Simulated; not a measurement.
# BiBr3: one candidate structure

Where does BiBr3 go from the start given, structure reported for this formula (C2/m, No. 12)?

Method: DFT PBE, scalar-relativistic, plane waves, PAW.

### Step 1. Starting point

It takes space group C2/m (No. 12, monoclinic). The conventional cell has a = 7.249 Å, b = 12.528 Å, c = 6.849 Å, α = 90.00°, β = 110.68°, γ = 90.00°. Around Bi (site symmetry 2) lie 6 Br at 2.79 to 2.84 Å. Br (site symmetry m) has 2 Bi at 2.79 Å as nearest neighbours. Br (site symmetry 1) is surrounded by 2 Bi at 2.80 to 2.84 Å.

Structure file:

```xyz
8
Lattice="3.6245 -6.2640 0.0000 3.6245 6.2640 0.0000 -2.4187 0.0000 6.4077" Properties=species:S:1:pos:R:3 pbc="T T T"
Bi    3.6245   -4.0716    0.0000
Bi    3.6245    4.0716    0.0000
Br    1.1352    0.0000    1.2944
Br    3.6951    0.0000    5.1133
Br    5.0229    2.2676    1.6916
Br   -0.1926    2.2676    4.7161
Br   -0.1926   -2.2676    4.7161
Br    5.0229   -2.2676    1.6916
```

### Step 2. Probe: one point at the start

File input.yaml:

```yaml
crystal:
  lattice:
    - [3.6245, -6.264, 0.0]
    - [3.6245, 6.264, 0.0]
    - [-2.41871, 0.0, 6.4077]
  atoms:
    - { symbol: Bi, position: [0.825, 0.175, 0.0] }
    - { symbol: Bi, position: [0.175, 0.825, 0.0] }
    - { symbol: Br, position: [0.224, 0.224, 0.202] }
    - { symbol: Br, position: [0.776, 0.776, 0.798] }
    - { symbol: Br, position: [0.6, 0.962, 0.264] }
    - { symbol: Br, position: [0.038, 0.4, 0.736] }
    - { symbol: Br, position: [0.4, 0.038, 0.736] }
    - { symbol: Br, position: [0.962, 0.6, 0.264] }
basis:
  ecutwfc: 420
kpoints:
  mp_grid: { grid: [4, 4, 4] }
hamiltonian:
  xc: pbe
scf:
  occupations: { method: gaussian, width: 0.1 }
  lower_state_search: "off"
output:
  forces: true
  stress: true
  eigenvalues: true
```

On the command line:

```sh
$ dft run input.yaml --threads 1 --pin off --max-ram 2560MiB --backend cpu --events-out ev --progress --plain --runs-dir out
```

Log, shortened:

```text
Warning: RAYON_NUM_THREADS=1 ignored (pool sized by the plan → 1); use --threads N
[...]
Pseudopotentials: kind: paw
Pseudopotential: Bi, paw, valence charge 15, recommended cutoff 420 eV (normal), Bi.paw
Pseudopotential: Br, paw, valence charge 7, recommended cutoff 420 eV (normal), Br.paw
Functional definition: PBE
[...]
Crystal: 8 atoms, lattice volume = 290.959 Å³
Basis set: ecut = 420 eV, 5671 PW (Γ), exchange–correlation on 100×100×96 points (8 copies of the dense FFT grid, shifted against one another)
Bands: 44, of which v1, the nominal top of the filled ones, is band 36 counted from 1 (35 counted from 0)
Symmetry: 4 space group operations
Space group: C2/m (ITA 12), of the structure as read, at distance tolerance 6.6e-5 Å
k-points: 24 of 64
[...]
SCF iter   1: F=—  HF=-41497.738600 eV  |F-HF|=—  |Δ(HF+E_count)|=         —  Δρ=8.64e-4  dr2=1.75e-3  ethr=1.77e-3  ⟨swp⟩=11.3  Hψ=5587  notcnv=0
[...]
SCF iter   6: F=-41497.744208 eV  HF=-41497.744208 eV  |F-HF|=3.27e-10  |Δ(HF+E_count)|=   2.67e-7  Δρ=3.61e-6  dr2=6.41e-8  ethr=1.39e-10  ⟨swp⟩=10.2  Hψ=5640  notcnv=0
[...]
SCF converged after 6 iterations
Free energy (F): -41497.744208 eV
[...]
E sigma→0 (E₀):  -41497.744208 eV
Fermi energy:    3.938058 eV
[...]
--- Forces (eV/Å), atoms counted from 1 ---
  atom   1  Bi     0.00000000     0.06832553     0.00000000
  atom   2  Bi     0.00000000    -0.06832553     0.00000000
  atom   3  Br     0.74140671     0.00000000     1.05264788
  atom   4  Br    -0.74140671     0.00000000    -1.05264788
  atom   5  Br    -0.32937456    -0.24614830     0.53849981
  atom   6  Br     0.32937456    -0.24614830    -0.53849981
  atom   7  Br     0.32937456     0.24614830    -0.53849981
  atom   8  Br    -0.32937456     0.24614830     0.53849981
[...]
--- Stress (GPa, compression-positive) ---
        4.778977       0.000000       0.134861
        0.000000       3.446886       0.000000
        0.134861       0.000000       4.857524
  P = ⅓ Tr σ = 4.3611 GPa (43.611 kbar)
--- Band table (eV; the first three rows and the last of 24) ---
[...]
```

It took 25 s on 1 thread of Intel Xeon Platinum 8259CL at 2.50GHz (Skylake/Cascade Lake), shared host; peak memory 0.65 GiB.

Read-out: pressure 4.4 GPa, largest force 1.29 eV/Å, gap on this mesh 2.63 eV. 

### Step 3. Coarse relaxation

Edit input.yaml of step 2 so:

```diff
@@ -27 +27,6 @@
   eigenvalues: true
+relax:
+  adjacent_minimum: "off"
+  f_tol: 0.04
+  max_steps: 70
+  cell: { stress_tol: 0.4 }
```

On the command line:

```sh
$ dft run input.yaml --threads 1 --pin off --max-ram 2560MiB --backend cpu --events-out ev --progress --plain --runs-dir out
```

Log:

```text
Warning: RAYON_NUM_THREADS=1 ignored (pool sized by the plan → 1); use --threads N
Engine: dft, x86_64-unknown-linux-gnu
[... 4 set-up lines as earlier in the session ...]
  parameter kappa = 0.804
  parameter beta = 0.06672455060314922
  exchange = pbe_x(kappa = kappa, mu = beta*pi^2/3)
  correlation = pbe_c(beta = beta)
Crystal: 8 atoms, lattice volume = 290.959 Å³
Basis set: ecut = 420 eV, 5671 PW (Γ), exchange–correlation on 100×100×96 points (8 copies of the dense FFT grid, shifted against one another)
Bands: 44, of which v1, the nominal top of the filled ones, is band 36 counted from 1 (35 counted from 0)
[... 2 set-up lines as earlier in the session ...]
k-points: 24 of 64
Non-local potential: Bi, projectors of the file, l = 0: 2, l = 1: 2, l = 2: 2, l = 3: 2
Non-local potential: Br, projectors of the file, l = 0: 2, l = 1: 2, l = 2: 2
PAW form: soft (Blöchl's): semilocal exchange-correlation on the pseudo side does not see the compensation charge
PAW one-centre angular grid: Bi, 590 points (default); XC on 64 Gauss nodes
PAW one-centre angular grid: Br, 110 points (default); XC on 64 Gauss nodes
Initial density: superposition of atomic densities (neutral atoms: chi_scale 0, normalization atom), corrected by the library's trained network
Initial wavefunctions: pseudopotential atomic-orbital guess
Functional: x = pbe(κ = 0.804, μ = 0.2195149727645171), c = pbe(β = 0.06672455060314922)
SCF iter   1: F=—  HF=-41497.738600 eV  |F-HF|=—  |Δ(HF+E_count)|=         —  Δρ=8.64e-4  dr2=1.75e-3  ethr=1.77e-3  ⟨swp⟩=11.3  Hψ=5587  notcnv=0
preconditioner: auto → Resta (q_TF=auto, 2.162 Å⁻¹)  ε∞=3.5  [insulator: Δε(μ)=2.625 eV  Ē_g=9.904 eV  σ=0.100 eV  W_gap=1.00  n_scr=48 (ndim 8)  ℏωp=15.7 eV  f_vac=0.136  D(μ)=0.00/eV (n_scr^D=0)  ε∞_Penn≈3.5]
SCF iter   2: F=—  HF=-41497.743936 eV  |F-HF|=—  |Δ(HF+E_count)|=   5.34e-3  Δρ=5.04e-4  dr2=8.51e-4  ethr=2.43e-6  ⟨swp⟩=3.0  Hψ=2518  notcnv=0
SCF iter   3: F=—  HF=-41497.744137 eV  |F-HF|=—  |Δ(HF+E_count)|=   2.00e-4  Δρ=2.35e-4  dr2=1.35e-4  ethr=1.18e-6  ⟨swp⟩=2.6  Hψ=1430  notcnv=0
SCF iter   4: F=—  HF=-41497.744287 eV  |F-HF|=—  |Δ(HF+E_count)|=   1.51e-4  Δρ=4.21e-5  dr2=5.84e-6  ethr=1.87e-7  ⟨swp⟩=2.0  Hψ=1633  notcnv=0
SCF iter   5: F=—  HF=-41497.744208 eV  |F-HF|=—  |Δ(HF+E_count)|=   7.97e-5  Δρ=1.63e-5  dr2=1.42e-6  ethr=8.11e-9  ⟨swp⟩=2.0  Hψ=1521  notcnv=0
SCF iter   6: F=-41497.744208 eV  HF=-41497.744208 eV  |F-HF|=3.35e-10  |Δ(HF+E_count)|=   2.68e-7  Δρ=3.61e-6  dr2=6.41e-8  ethr=1.39e-10  ⟨swp⟩=11.5  Hψ=6079  notcnv=0
SCF 1 converged in 6 iterations: F = -41497.744208 eV  dr2 = 6.41e-8
relax step   1: F+E_penalty+E_count = -41497.74420806 eV  Δ(F+E_penalty+E_count) = +0.000e0 eV  max|allowed force component| = 1.053e0 eV/Å  Δτ_max = 0.0000 Å  P = +4.361 GPa  Ω = 290.959 Å³  (6 SCF iters, dr2 threshold 1.00e-7 eV, accepted)
Crystal: 8 atoms, lattice volume = 311.102 Å³
Basis set: ecut = 420 eV, 6121 PW (Γ), exchange–correlation on 100×100×96 points (8 copies of the dense FFT grid, shifted against one another)
Initial density: handed on by an earlier stage of this run
Initial wavefunctions: those handed on with the density
iter 1 solved again at ethr=1.70e-4 eV; its pass at ethr=3.10e-3 eV (dr2=1.23e-1 eV) is discarded
SCF iter   1: F=—  HF=-41498.256917 eV  |F-HF|=—  |Δ(HF+E_count)|=         —  Δρ=4.77e-3  dr2=1.20e-1  ethr=1.70e-4  ⟨swp⟩=2.0  Hψ=5992  notcnv=0
preconditioner: auto → Resta (q_TF=auto, 2.138 Å⁻¹)  ε∞=3.6  [insulator: Δε(μ)=2.743 eV  Ē_g=9.375 eV  σ=0.100 eV  W_gap=1.00  n_scr=54 (ndim 8)  ℏωp=15.2 eV  f_vac=0.130  D(μ)=0.00/eV (n_scr^D=0)  ε∞_Penn≈3.6]
SCF iter   2: F=—  HF=-41498.228686 eV  |F-HF|=—  |Δ(HF+E_count)|=   2.82e-2  Δρ=2.33e-3  dr2=1.98e-2  ethr=1.66e-4  ⟨swp⟩=2.8  Hψ=1963  notcnv=0
SCF iter   3: F=—  HF=-41498.224661 eV  |F-HF|=—  |Δ(HF+E_count)|=   4.03e-3  Δρ=6.55e-4  dr2=2.04e-3  ethr=2.75e-5  ⟨swp⟩=2.0  Hψ=1680  notcnv=0
SCF iter   4: F=—  HF=-41498.224743 eV  |F-HF|=—  |Δ(HF+E_count)|=   8.30e-5  Δρ=1.49e-4  dr2=1.40e-4  ethr=2.83e-6  ⟨swp⟩=3.0  Hψ=1901  notcnv=0
SCF iter   5: F=—  HF=-41498.224711 eV  |F-HF|=—  |Δ(HF+E_count)|=   3.25e-5  Δρ=5.60e-5  dr2=1.90e-5  ethr=1.95e-7  ⟨swp⟩=2.5  Hψ=1826  notcnv=0
SCF iter   6: F=—  HF=-41498.224723 eV  |F-HF|=—  |Δ(HF+E_count)|=   1.16e-5  Δρ=1.34e-5  dr2=1.06e-6  ethr=2.64e-8  ⟨swp⟩=2.0  Hψ=1911  notcnv=0
SCF iter   7: F=-41498.224725 eV  HF=-41498.224725 eV  |F-HF|=9.69e-8  |Δ(HF+E_count)|=   1.86e-6  Δρ=4.56e-6  dr2=1.24e-7  ethr=1.11e-9  ⟨swp⟩=10.5  Hψ=5052  notcnv=0
SCF 2 converged in 7 iterations: F = -41498.224725 eV  dr2 = 1.24e-7
relax step   2: F+E_penalty+E_count = -41498.22472460 eV  Δ(F+E_penalty+E_count) = -4.805e-1 eV  max|allowed force component| = 2.871e-1 eV/Å  Δτ_max = 0.1948 Å  P = -0.463 GPa  Ω = 311.102 Å³  energy of the carried Pulay correction = -2.071e-3 eV  (7 SCF iters, dr2 threshold 8.00e-7 eV, accepted)
Crystal: 8 atoms, lattice volume = 324.017 Å³
Basis set: ecut = 420 eV, 6323 PW (Γ), exchange–correlation on 100×100×96 points (8 copies of the dense FFT grid, shifted against one another)
iter 1 solved again at ethr=3.60e-5 eV; its pass at ethr=3.10e-3 eV (dr2=2.60e-2 eV) is discarded
SCF iter   1: F=—  HF=-41498.322815 eV  |F-HF|=—  |Δ(HF+E_count)|=         —  Δρ=3.23e-3  dr2=2.56e-2  ethr=3.60e-5  ⟨swp⟩=2.0  Hψ=6466  notcnv=0
preconditioner: auto → Resta (q_TF=auto, 2.123 Å⁻¹)  ε∞=3.5  [insulator: Δε(μ)=2.726 eV  Ē_g=9.411 eV  σ=0.100 eV  W_gap=1.00  n_scr=58 (ndim 8)  ℏωp=14.9 eV  f_vac=0.162  D(μ)=0.00/eV (n_scr^D=0)  ε∞_Penn≈3.5]
SCF iter   2: F=—  HF=-41498.318446 eV  |F-HF|=—  |Δ(HF+E_count)|=   4.37e-3  Δρ=1.61e-3  dr2=6.11e-3  ethr=3.56e-5  ⟨swp⟩=2.0  Hψ=1919  notcnv=0
SCF iter   3: F=—  HF=-41498.318023 eV  |F-HF|=—  |Δ(HF+E_count)|=   4.23e-4  Δρ=3.34e-4  dr2=4.13e-4  ethr=8.48e-6  ⟨swp⟩=2.0  Hψ=1917  notcnv=0
SCF iter   4: F=—  HF=-41498.317985 eV  |F-HF|=—  |Δ(HF+E_count)|=   3.80e-5  Δρ=7.16e-5  dr2=2.74e-5  ethr=5.74e-7  ⟨swp⟩=2.0  Hψ=1918  notcnv=0
SCF iter   5: F=—  HF=-41498.318007 eV  |F-HF|=—  |Δ(HF+E_count)|=   2.17e-5  Δρ=2.45e-5  dr2=3.72e-6  ethr=3.81e-8  ⟨swp⟩=2.0  Hψ=1488  notcnv=0
SCF iter   6: F=-41498.318010 eV  HF=-41498.318010 eV  |F-HF|=2.44e-7  |Δ(HF+E_count)|=   3.05e-6  Δρ=6.76e-6  dr2=2.64e-7  ethr=1.11e-9  ⟨swp⟩=9.9  Hψ=5113  notcnv=0
SCF 3 converged in 6 iterations: F = -41498.318010 eV  dr2 = 2.64e-7
relax step   3: F+E_penalty+E_count = -41498.31801040 eV  Δ(F+E_penalty+E_count) = -9.329e-2 eV  max|allowed force component| = 1.132e-1 eV/Å  Δτ_max = 0.1252 Å  P = -0.018 GPa  Ω = 324.017 Å³  energy of the carried Pulay correction = -3.327e-3 eV  (6 SCF iters, dr2 threshold 8.00e-7 eV, accepted)
Crystal: 8 atoms, lattice volume = 338.549 Å³
Basis set: ecut = 420 eV, 6635 PW (Γ), exchange–correlation on 100×100×96 points (8 copies of the dense FFT grid, shifted against one another)
iter 1 solved again at ethr=2.66e-5 eV; its pass at ethr=3.10e-3 eV (dr2=1.92e-2 eV) is discarded
SCF iter   1: F=—  HF=-41498.357468 eV  |F-HF|=—  |Δ(HF+E_count)|=         —  Δρ=2.71e-3  dr2=1.91e-2  ethr=2.66e-5  ⟨swp⟩=1.8  Hψ=6555  notcnv=0
preconditioner: auto → Resta (q_TF=auto, 2.108 Å⁻¹)  ε∞=3.4  [insulator: Δε(μ)=2.837 eV  Ē_g=9.411 eV  σ=0.100 eV  W_gap=1.00  n_scr=58 (ndim 8)  ℏωp=14.6 eV  f_vac=0.199  D(μ)=0.00/eV (n_scr^D=0)  ε∞_Penn≈3.4]
SCF iter   2: F=—  HF=-41498.355073 eV  |F-HF|=—  |Δ(HF+E_count)|=   2.40e-3  Δρ=1.44e-3  dr2=5.43e-3  ethr=2.65e-5  ⟨swp⟩=2.0  Hψ=1590  notcnv=0
SCF iter   3: F=—  HF=-41498.355233 eV  |F-HF|=—  |Δ(HF+E_count)|=   1.60e-4  Δρ=2.11e-4  dr2=2.37e-4  ethr=7.55e-6  ⟨swp⟩=2.1  Hψ=1515  notcnv=0
SCF iter   4: F=—  HF=-41498.355257 eV  |F-HF|=—  |Δ(HF+E_count)|=   2.41e-5  Δρ=7.07e-5  dr2=2.85e-5  ethr=3.29e-7  ⟨swp⟩=2.4  Hψ=1688  notcnv=0
SCF iter   5: F=—  HF=-41498.355275 eV  |F-HF|=—  |Δ(HF+E_count)|=   1.77e-5  Δρ=1.97e-5  dr2=2.16e-6  ethr=3.97e-8  ⟨swp⟩=2.0  Hψ=1536  notcnv=0
SCF iter   6: F=-41498.355277 eV  HF=-41498.355277 eV  |F-HF|=1.40e-7  |Δ(HF+E_count)|=   2.71e-6  Δρ=4.39e-6  dr2=1.04e-7  ethr=1.11e-9  ⟨swp⟩=10.4  Hψ=5314  notcnv=0
SCF 4 converged in 6 iterations: F = -41498.355277 eV  dr2 = 1.04e-7
relax step   4: F+E_penalty+E_count = -41498.35527739 eV  Δ(F+E_penalty+E_count) = -3.727e-2 eV  max|allowed force component| = 2.756e-2 eV/Å  Δτ_max = 0.1222 Å  P = -0.051 GPa  Ω = 338.549 Å³  energy of the carried Pulay correction = -4.680e-3 eV  (6 SCF iters, dr2 threshold 8.00e-7 eV, accepted)
Basis set: ecut = 420 eV, 6635 PW (Γ), exchange–correlation on 100×100×108 points (8 copies of the dense FFT grid, shifted against one another)
Initial wavefunctions: pseudopotential atomic-orbital guess (no wavefunctions were taken with the density)
iter 1 solved again at ethr=8.96e-7 eV; its pass at ethr=3.10e-3 eV (dr2=6.45e-4 eV) is discarded
SCF iter   1: F=—  HF=-41498.334756 eV  |F-HF|=—  |Δ(HF+E_count)|=         —  Δρ=5.53e-4  dr2=2.82e-5  ethr=8.96e-7  ⟨swp⟩=3.2  Hψ=8298  notcnv=0
preconditioner: auto → Resta (q_TF=auto, 2.108 Å⁻¹)  ε∞=3.4  [insulator: Δε(μ)=2.825 eV  Ē_g=9.406 eV  σ=0.100 eV  W_gap=1.00  n_scr=58 (ndim 8)  ℏωp=14.6 eV  f_vac=0.196  D(μ)=0.00/eV (n_scr^D=0)  ε∞_Penn≈3.4]
SCF iter   2: F=—  HF=-41498.352658 eV  |F-HF|=—  |Δ(HF+E_count)|=   1.79e-2  Δρ=2.79e-4  dr2=6.81e-6  ethr=3.92e-8  ⟨swp⟩=3.1  Hψ=1977  notcnv=0
SCF iter   3: F=—  HF=-41498.360208 eV  |F-HF|=—  |Δ(HF+E_count)|=   7.55e-3  Δρ=1.64e-5  dr2=1.35e-7  ethr=9.46e-9  ⟨swp⟩=2.9  Hψ=1722  notcnv=0
SCF iter   4: F=—  HF=-41498.360255 eV  |F-HF|=—  |Δ(HF+E_count)|=   4.72e-5  Δρ=1.85e-6  dr2=1.47e-8  ethr=1.87e-10  ⟨swp⟩=2.4  Hψ=1904  notcnv=0
SCF iter   5: F=-41498.360255 eV  HF=-41498.360255 eV  |F-HF|=1.15e-8  |Δ(HF+E_count)|=   1.06e-7  Δρ=5.61e-7  dr2=2.24e-9  ethr=7.11e-12  ⟨swp⟩=10.7  Hψ=4952  notcnv=0
SCF 5 converged in 5 iterations: F = -41498.360255 eV  dr2 = 2.24e-9
relax step   5: F+E_penalty+E_count = -41498.36025518 eV  Δ(F+E_penalty+E_count) = -4.978e-3 eV  max|allowed force component| = 2.781e-2 eV/Å  Δτ_max = 0.0000 Å  P = -0.040 GPa  Ω = 338.549 Å³  stress off target by 1.40e-1 GPa  SCF on the basis re-selected at this cell (its energy is not comparable with the rows above)  (5 SCF iters)
basis re-selected at this cell: Δ(F+E_penalty+E_count) = -4.978e-3 eV, ΔP = +0.011 GPa vs the last step (what re-selecting the basis moved, of the pressure what is left beyond the Pulay correction that the steps carried, after the strain that the cell walked since its last selection, with what the two solves' SCF thresholds leave and, on support functions, any second-order correction that the steps lacked; it is no measure of the basis error at this ecutwfc). The dense FFT grid was sized anew with the basis: this SCF ran on 50×50×54 points, the steps before it on 50×50×48, so part of this shift can come from that change (see relax.cell in the input reference). This SCF's stress stands 1.40e-1 GPa from its target on what of the cell is left free (relax.cell.stress_tol is 4.00e-1 GPa) and its largest allowed force component is 2.78e-2 eV/Å (relax.f_tol is 4.00e-2 eV/Å): within both
SCF converged after 5 iterations
Free energy (F): -41498.360255 eV
Harris-Foulkes:  -41498.360255 eV  (|F-HF|=1.15e-8)
Internal energy: -41498.360255 eV  (E = F + TS)
E sigma→0 (E₀):  -41498.360255 eV
Fermi energy:    2.315426 eV
--- Per-component energies (eV) ---
  E_band       = -617.475457
  E_kinetic    = 1394.280573
  E_local      = -6637.902472  (includes V_loc(G=0)·N_el)
  E_nonlocal   = 1547.041301
  E_hartree    = 2312.823437
  E_xc         = -1886.391859
  E_vxc        = -904.924761  (∫ρ·V_xc dr)
  E_paw        = -34805.401246  (= ΣΔE_a)
  E_vpaw       = -641.616283  (= ΣTr[D̂ρ^β])
  E_aug_tail   = -0.000896  (compensation charges beyond the density's cutoff)
  E_ewald      = -3422.809094
  E_smearing   = -0.000000  (= −TS)
  E_closure    = 0.000000  (closes the sum)
  Σ components = -41498.360255   (vs F -41498.360255, Δ=0.00e0)
--- Forces (eV/Å), atoms counted from 1 ---
  atom   1  Bi    -0.00000000    -0.00562075     0.00000000
  atom   2  Bi     0.00000000     0.00562075     0.00000000
  atom   3  Br    -0.02781424    -0.00000000     0.00816983
  atom   4  Br     0.02781424     0.00000000    -0.00816983
  atom   5  Br    -0.00289178     0.00760344    -0.00037335
  atom   6  Br     0.00289178     0.00760344     0.00037335
  atom   7  Br     0.00289178    -0.00760344     0.00037335
  atom   8  Br    -0.00289178    -0.00760344    -0.00037335
  max |Σ_I F_I| component: 1.73e-18 eV/Å
--- Stress (GPa, compression-positive) ---
       -0.134857       0.000000      -0.034489
        0.000000      -0.071280       0.000000
       -0.034489       0.000000       0.087320
  P = ⅓ Tr σ = -0.0396 GPa (-0.396 kbar)
--- Band table (eV; the first three rows and the last of 24) ---
  k-point 0: bands = ["-21.2294", "-21.2288", "-21.2226", "-21.2221", "-21.2141", "-21.2101", "-21.2085", "-21.2076", "-21.2059", "-21.2044", "-12.9066", "-12.1960", "-12.1508", "-12.1499", "-12.0145", "-12.0113", "-8.8301", "-7.8909", "-2.1799", "-2.0536", "-2.0290", "-1.4336", "-1.3683", "-0.6555", "-0.2952", "-0.0661", "-0.0152", "0.0249", "0.0668", "0.3896", "0.4061", "0.4525", "0.5182", "0.5490", "0.5915", "0.7872", "3.8514", "4.4556", "4.6016", "5.0105", "5.1316", "5.7407", "7.1529", "9.2932"]
  k-point 1: bands = ["-21.2294", "-21.2288", "-21.2226", "-21.2221", "-21.2141", "-21.2101", "-21.2085", "-21.2076", "-21.2059", "-21.2043", "-12.8917", "-12.2180", "-12.1524", "-12.1482", "-12.0160", "-12.0097", "-8.8302", "-7.8763", "-2.1653", "-2.0532", "-2.0400", "-1.3998", "-1.3990", "-0.7166", "-0.1981", "-0.0646", "-0.0477", "0.0651", "0.0739", "0.3079", "0.3637", "0.4117", "0.4859", "0.5120", "0.7611", "0.7743", "3.7853", "4.5099", "4.5423", "5.0756", "5.1208", "5.7240", "7.5199", "9.1663"]
  k-point 2: bands = ["-21.2294", "-21.2288", "-21.2226", "-21.2221", "-21.2141", "-21.2101", "-21.2085", "-21.2076", "-21.2059", "-21.2043", "-12.8758", "-12.2406", "-12.1539", "-12.1471", "-12.0175", "-12.0082", "-8.8303", "-7.8616", "-2.1954", "-2.0254", "-2.0224", "-1.4294", "-1.3686", "-0.7644", "-0.0947", "-0.0663", "-0.0249", "0.0457", "0.0502", "0.1611", "0.3537", "0.3937", "0.4825", "0.5414", "0.7893", "0.8331", "3.7256", "4.4922", "4.5734", "5.0721", "5.1286", "5.7319", "8.1164", "8.7818"]
  k-point 23: bands = ["-21.2334", "-21.2311", "-21.2204", "-21.2175", "-21.2132", "-21.2123", "-21.2121", "-21.2058", "-21.2038", "-21.2036", "-12.6496", "-12.4483", "-12.1981", "-12.1586", "-12.0592", "-12.0103", "-8.4720", "-8.1475", "-2.1827", "-1.7688", "-1.6169", "-1.5937", "-1.4854", "-0.8187", "-0.2293", "-0.2186", "-0.1189", "-0.0574", "0.0082", "0.2232", "0.3728", "0.4154", "0.4282", "0.4409", "0.7863", "0.7934", "4.0873", "4.5858", "4.9130", "4.9776", "5.0667", "5.4459", "8.4250", "8.4640"]
--- Relaxed structure (4 steps of the walk, 4 accepted, 1 SCFs on fresh bases) ---
  F+E_penalty+E_count = -41498.36025518 eV   max|allowed force component| = 2.781e-2 eV/Å   (the final SCF, on the basis selected at the relaxed cell)
  cell:  # Å, volume = 338.5491 Å³
    - [3.7299988003206086, -6.3986872243088095, -0.011028425692800263]
    - [3.7299988003206086, 6.3986872243088095, -0.011028425692800263]
    - [-2.508608702341072, 0.0, 7.099799140631605]
  atoms:
    - { symbol: Bi, position: [0.8326570947588029, 0.1673429052411971, 6.505213034913027e-19] }
    - { symbol: Bi, position: [0.1673429052411971, 0.8326570947588029, 6.505213034913027e-19] }
    - { symbol: Br, position: [0.2228791519762351, 0.2228791519762351, 0.23216302724741456] }
    - { symbol: Br, position: [0.777120848023765, 0.777120848023765, 0.7678369727525857] }
    - { symbol: Br, position: [0.5821667544301681, 0.9415822070219468, 0.23580196952107102] }
    - { symbol: Br, position: [0.058417792978053246, 0.41783324556983203, 0.7641980304789291] }
    - { symbol: Br, position: [0.41783324556983203, 0.058417792978053246, 0.7641980304789291] }
    - { symbol: Br, position: [0.9415822070219468, 0.5821667544301681, 0.23580196952107102] }
```

Wall time 2.2 min (1 thread of Intel Xeon Platinum 8259CL at 2.50GHz (Skylake/Cascade Lake), shared host); peak memory 0.71 GiB.

Relaxation path:

| step | E - E(step 1) (eV/cell) | largest force component (eV/Å) | pressure (GPa) | volume (Å³) |
| --- | --- | --- | --- | --- |
| 1 | 0.0000 | 1.0526 | 4.36 | 290.96 |
| 2 | -0.4805 | 0.2871 | -0.46 | 311.10 |
| 3 | -0.5738 | 0.1132 | -0.02 | 324.02 |
| 4 | -0.6111 | 0.0276 | -0.05 | 338.55 |
| 5 | -0.6160 | 0.0278 | -0.04 | 338.55 |

Step 1 is the start. Step 5 repeats the geometry before it on a plane-wave basis chosen anew for that cell, so its energy need not be comparable with the rows above.

Lengths and angles in the start's conventional setting:

|  | before | after | change |
| --- | --- | --- | --- |
| a (Å) | 7.249 | 7.460 | +2.9 % |
| b (Å) | 12.528 | 12.797 | +2.2 % |
| c (Å) | 6.849 | 7.530 | +9.9 % |
| β (°) | 110.68 | 109.63 | -0.9 % |
| volume (Å³/atom) | 36.37 | 42.32 | +16.4 % |
| shortest distance (Å) | 2.788 | 2.907 | +4.3 % |
| space group (0.01 Å) | C2/m | C2/m | same |

The end holds layers, chains or molecules that no bond joins, and this functional has no dispersion term, so the space between them comes out too large.

Forces and stress were held to the start's 4 operations: a distortion of lower symmetry was not tested.

(Continued in part 2 of 2.)
